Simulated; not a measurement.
# Ga: stress in a strained cell

Ga is deformed so: equal xx and yy strain of +2 %. What stress and forces result, by LAPW, PAW and all-electron datasets made for the crystal?

Computed with an electronic-structure code (DFT PBE, scalar-relativistic, unless a step's input says otherwise).

## (1) The structure to begin with

Symmetry: C2/c, No. 15, monoclinic system. The conventional cell has a = 2.766 Å, b = 8.053 Å, c = 3.332 Å, α = 90.00°, β = 92.02°, γ = 90.00°. Ga (site symmetry 2) has 8 Ga at 2.69 to 2.92 Å as nearest neighbours.

As a file:

```cif
data_structure
_symmetry_space_group_name_H-M 'P 1'
_symmetry_Int_Tables_number 1
_cell_length_a 4.2574
_cell_length_b 4.2574
_cell_length_c 3.3320
_cell_angle_alpha 90.656
_cell_angle_beta 90.656
_cell_angle_gamma 142.087
_cell_volume 37.09
loop_
_atom_site_label
_atom_site_type_symbol
_atom_site_fract_x
_atom_site_fract_y
_atom_site_fract_z
_atom_site_occupancy
Ga1 Ga 0.86900 0.13100 0.25000 1
Ga2 Ga 0.13100 0.86900 0.75000 1
```

Atoms are numbered in the order of the input: Ga1, Ga2.

## (2) The deformed structure

Space group C2/c before, C2/c after.

## (3) LAPW, all electrons

Input file input.yaml:

```yaml
crystal:
  lattice:
    - [1.41066, -4.10703, 0.0]
    - [1.41066, 4.10703, 0.0]
    - [-0.119799, 0.0, 3.32993]
  atoms:
    - { symbol: Ga, position: [0.869, 0.131, 0.25] }
    - { symbol: Ga, position: [0.131, 0.869, 0.75] }
kpoints:
  mp_grid: { grid: [14, 14, 11] }
  band_path:
    path:
      - [0.0, 0.0, 0.0]
      - [-0.5, 0.5, 0.0]
      - [-0.5, 0.5, 0.5]
      - [0.0, 0.0, 0.5]
      - [0.0, 0.0, 0.0]
      - [-0.5, 0.0, 0.5]
      - [0.0, 0.0, 0.0]
      - [-0.5, 0.0, 0.0]
    npoints: 5
scf:
  occupations: { method: fermi_dirac, width: 0.03 }
hamiltonian:
  xc: pbe
  pseudopotentials: { kind: all_electron, lapw: { basis_error: 0.0005 } }
output:
  forces: true
  stress: true
  eigenvalues: true
```

On the command line:

```console
$ dft run input.yaml --threads 1 --pin off --max-ram 3072MiB --backend cpu --events-out ev --progress --plain --runs-dir out
```

Standard output, shortened:

```text
LAPW: plane waves up to 8.391 Å⁻¹, error target 5.0e-4 eV per atom; small_component_spin mean_spin; Ga in spheres of 1.361 Å, 21 of its electrons in bands, Dirac shells []
[...]
Pseudopotentials: kind: all_electron
Pseudopotential: Ga, LAPW, valence charge 21, Koelling and Harmon's equation, gaussian nucleus
Functional definition: PBE
[...]
Crystal: 2 atoms, lattice volume = 38.585 Å³
Basis set: ecut = 268.2663847090881 eV, 385 PW (Γ), FFT grids on a1+a2, a2, a3, exchange–correlation at level 2
Bands: 26, of which v1, the nominal top of the filled ones, is band 21 counted from 1 (20 counted from 0)
Symmetry: 4 space group operations
Space group: C2/c (ITA 15), of the structure as read, at distance tolerance 3.4e-5 Å
k-points: 582 of 2156
[...]
SCF iter   1: F=—  HF=-105799.715310 eV  |F-HF|=—  |Δ(HF+E_count)|=         —  Δρ=1.17e-2  dr2=3.29e-2  ethr=7.80e-5  ⟨swp⟩=3.0  Hψ=102105  notcnv=0
[...]
SCF iter   8: F=-105799.656320 eV  HF=-105799.656320 eV  |F-HF|=5.36e-9  |Δ(HF+E_count)|=   1.64e-8  Δρ=7.80e-6  dr2=3.04e-8  ethr=7.93e-10  ⟨swp⟩=2.9  Hψ=43620  notcnv=0
[...]
NSCF: frozen V_eff on 36 k-points
SCF converged after 8 iterations
Free energy (F): -105799.656320 eV
[...]
E sigma→0 (E₀):  -105799.655321 eV
Entropy (-TS):   -0.001999 eV (-0.999 meV/atom)
Fermi energy:    11.397747 eV
[...]
--- Forces (eV/Å), atoms counted from 1 ---
  atom   1  Ga    -0.00000000     0.18075879    -0.00000000
  atom   2  Ga     0.00000000    -0.18075879     0.00000000
[...]
--- Stress (GPa, compression-positive) ---
       -0.213207       0.000000       0.114393
        0.000000      -0.388643      -0.000000
        0.114393      -0.000000      -0.231120
  P = ⅓ Tr σ = -0.2777 GPa (-2.777 kbar)
--- Band table (eV; the first three rows and the last of 582) ---
  k-point 0: bands = ["-132.3675", "-132.3669", "-83.1116", "-83.1079", "-83.0930", "-83.0926", "-83.0919", "-83.0856", "-3.6897", "-3.6842", "-3.6474", "-3.6219", "-3.3871", "-3.3855", "-3.3598", "-3.3562", "-3.3474", "-3.2170", "0.4520", "9.3020", "9.5856", "13.3175", "17.0194", [...]
[...]
```

It took 2.3 min on 1 thread of Arm Neoverse V1, shared host; peak memory 1.2 GiB.

Read from it: pressure -0.28 GPa; no gap; largest force 0.181 eV/Å.

## (4) Frozen-core PAW

Input file input.yaml:

```yaml
crystal:
  lattice:
    - [1.41066, -4.10703, 0.0]
    - [1.41066, 4.10703, 0.0]
    - [-0.119799, 0.0, 3.32993]
  atoms:
    - { symbol: Ga, position: [0.869, 0.131, 0.25] }
    - { symbol: Ga, position: [0.131, 0.869, 0.75] }
kpoints:
  mp_grid: { grid: [14, 14, 11] }
scf:
  occupations: { method: fermi_dirac, width: 0.03 }
hamiltonian:
  xc: pbe
  pseudopotentials: { kind: paw }
output:
  forces: true
  stress: true
  eigenvalues: true
  efg: { contact_densities: true }
```

On the command line:

```console
$ dft run input.yaml --threads 1 --pin off --max-ram 3072MiB --backend cpu --events-out ev --progress --plain --runs-dir out
```

Standard output, shortened:

```text
[...]
Pseudopotentials: kind: paw
Pseudopotential: Ga, paw, valence charge 13, recommended cutoff 420 eV (normal)
[... 1 set-up line as earlier in the session ...]
[...]
Crystal: 2 atoms, lattice volume = 38.585 Å³
Basis set: ecut = 420 eV, 767 PW (Γ), exchange–correlation on 60×60×48 points (8 copies of the dense FFT grid, shifted against one another)
Bands: 17, of which v1, the nominal top of the filled ones, is band 13 counted from 1 (12 counted from 0)
[... 2 set-up lines as earlier in the session ...]
k-points: 582 of 2156
[...]
SCF iter   1: F=—  HF=-7566.003188 eV  |F-HF|=—  |Δ(HF+E_count)|=         —  Δρ=1.16e-3  dr2=6.55e-4  ethr=1.77e-3  ⟨swp⟩=5.9  Hψ=47489  notcnv=0
[...]
  atom   1  Ga     0.00000000     0.18072088    -0.00000000
  atom   2  Ga    -0.00000000    -0.18072088     0.00000000
[...]
--- Stress (GPa, compression-positive) ---
       -0.231478       0.000000       0.114486
        0.000000      -0.401668      -0.000000
        0.114486      -0.000000      -0.252788
  P = ⅓ Tr σ = -0.2953 GPa (-2.953 kbar)
--- PAW observables at the nuclei: V_zz in 10²¹ V/m², potentials from the cell's mean, atoms counted from 1 ---
  atom   1  Ga V_zz =    +2.444359   η = 0.5532   by run symmetry: allowed
            electrostatic potential = -4132.649089 V   contact ρ = 187440.992193 e/Å³
  atom   2  Ga V_zz =    +2.444359   η = 0.5532   by run symmetry: allowed
            electrostatic potential = -4132.649089 V   contact ρ = 187440.992193 e/Å³
--- Band table (eV; the first three rows and the last of 582) ---
  k-point 0: bands = ["-5.7023", "-5.6969", "-5.6598", "-5.6337", "-5.3990", "-5.3982", "-5.3716", "-5.3689", "-5.3598", "-5.2297", "-1.5581", "7.2920", "7.5737", "11.3066", "15.0096", "18.5043", "19.1760"]
[...]
```

It took 23 s on 1 thread of Arm Neoverse V1, shared host; peak memory 0.58 GiB.

In short: pressure -0.30 GPa; no gap; largest force 0.181 eV/Å; Vzz Ga1 2.44 (η = 0.55) (10²¹ V/m²).

## (5) All-electron PAW on datasets made for the crystal

Edit input.yaml of step 4 so:

```diff
@@ -14,3 +14,3 @@
   xc: pbe
-  pseudopotentials: { kind: paw }
+  pseudopotentials: { kind: all_electron, datasets: crystal }
 output:
```

On the command line:

```console
$ dft run input.yaml --threads 1 --pin off --max-ram 3072MiB --backend cpu --events-out ev --progress --plain --runs-dir out
```

Standard output, shortened:

```text
[...]
[... 1 set-up line as earlier in the session ...]
Pseudopotential: Ga, paw, valence charge 13, recommended cutoff 240 eV (normal), Koelling and Harmon's equation, gaussian nucleus
[... 1 set-up line as earlier in the session ...]
[...]
Crystal: 2 atoms, lattice volume = 38.585 Å³
Basis set: ecut = 240 eV, 333 PW (Γ), exchange–correlation on 48×48×36 points (8 copies of the dense FFT grid, shifted against one another)
Bands: 17, of which v1, the nominal top of the filled ones, is band 13 counted from 1 (12 counted from 0)
[... 2 set-up lines as earlier in the session ...]
k-points: 582 of 2156
[...]
SCF iter   1: F=—  HF=-105799.650859 eV  |F-HF|=—  |Δ(HF+E_count)|=         —  Δρ=1.86e-2  dr2=1.36e-1  ethr=5.38e-4  ⟨swp⟩=3.6  Hψ=50950  notcnv=0
[...]
--- Forces (eV/Å), atoms counted from 1 ---
  atom   1  Ga     0.00000000     0.18083181    -0.00000000
  atom   2  Ga     0.00000000    -0.18083181     0.00000000
[...]
--- Stress (GPa, compression-positive) ---
       -0.212437       0.000000       0.114485
        0.000000      -0.386930      -0.000000
        0.114485      -0.000000      -0.230204
  P = ⅓ Tr σ = -0.2765 GPa (-2.765 kbar)
--- PAW observables at the nuclei: V_zz in 10²¹ V/m², potentials from the cell's mean, atoms counted from 1 ---
  atom   1  Ga V_zz =    +2.462455   η = 0.5488   by run symmetry: allowed
            electrostatic potential = -4132.632696 V   contact ρ = 187510.715866 e/Å³
  atom   2  Ga V_zz =    +2.462455   η = 0.5488   by run symmetry: allowed
            electrostatic potential = -4132.632696 V   contact ρ = 187510.715866 e/Å³
--- Band table (eV; the first three rows and the last of 582) ---
  k-point 0: bands = ["-3.6893", "-3.6835", "-3.6472", "-3.6219", "-3.3872", "-3.3849", "-3.3598", "-3.3556", "-3.3470", "-3.2166", "0.4521", "9.3020", "9.5856", "13.3176", "17.0195", "20.5194"]
[...]
```

Run time: 89 s. Hardware: 1 thread of Arm Neoverse V1, shared host; peak memory 0.92 GiB.

In short: pressure -0.28 GPa; no gap; largest force 0.181 eV/Å; Vzz Ga1 2.46 (η = 0.55) (10²¹ V/m²).

## (6) Stress and forces compared

Stress (GPa, compression positive):

| method | xx | yy | zz | yz | xz | xy |
| --- | --- | --- | --- | --- | --- | --- |
| LAPW | -0.21 | -0.39 | -0.23 | 0.00 | 0.11 | 0.00 |
| PAW | -0.23 | -0.40 | -0.25 | 0.00 | 0.11 | 0.00 |
| crystal datasets | -0.21 | -0.39 | -0.23 | 0.00 | 0.11 | 0.00 |

Forces (eV/Å):

| atom | LAPW x | LAPW y | LAPW z | PAW x | PAW y | PAW z | crystal datasets x | crystal datasets y | crystal datasets z |
| --- | --- | --- | --- | --- | --- | --- | --- | --- | --- |
| Ga1 | 0.000 | 0.181 | 0.000 | 0.000 | 0.181 | 0.000 | 0.000 | 0.181 | 0.000 |
| Ga2 | 0.000 | -0.181 | 0.000 | 0.000 | -0.181 | 0.000 | 0.000 | -0.181 | 0.000 |

| method | pressure (GPa) | largest force (eV/Å) | Vzz Ga1 (10²¹ V/m²) | SCF cycles, all passes |
| --- | --- | --- | --- | --- |
| LAPW | -0.28 | 0.181 | – | 8 |
| PAW | -0.30 | 0.181 | 2.44 | 6 |
| crystal datasets | -0.28 | 0.181 | 2.46 | 9 |

## (7) Summary of results

| quantity | value |
| --- | --- |
| pressure | LAPW -0.28, PAW -0.30, crystal datasets -0.28 GPa |
| largest shear or deviatoric stress (LAPW) | 0.11 GPa |

**Reading.** The largest part of the stress beyond the pressure is 0.11 GPa in size, in the xz component; the atoms are carried along and not relaxed. No run of the undeformed cell stands beside it, so the pressure holds what the given cell had before the change. PAW: stress within 0.02 GPa of LAPW, forces within 1 meV/Å. Crystal datasets: stress within 0.01 GPa of LAPW, forces within 1 meV/Å.
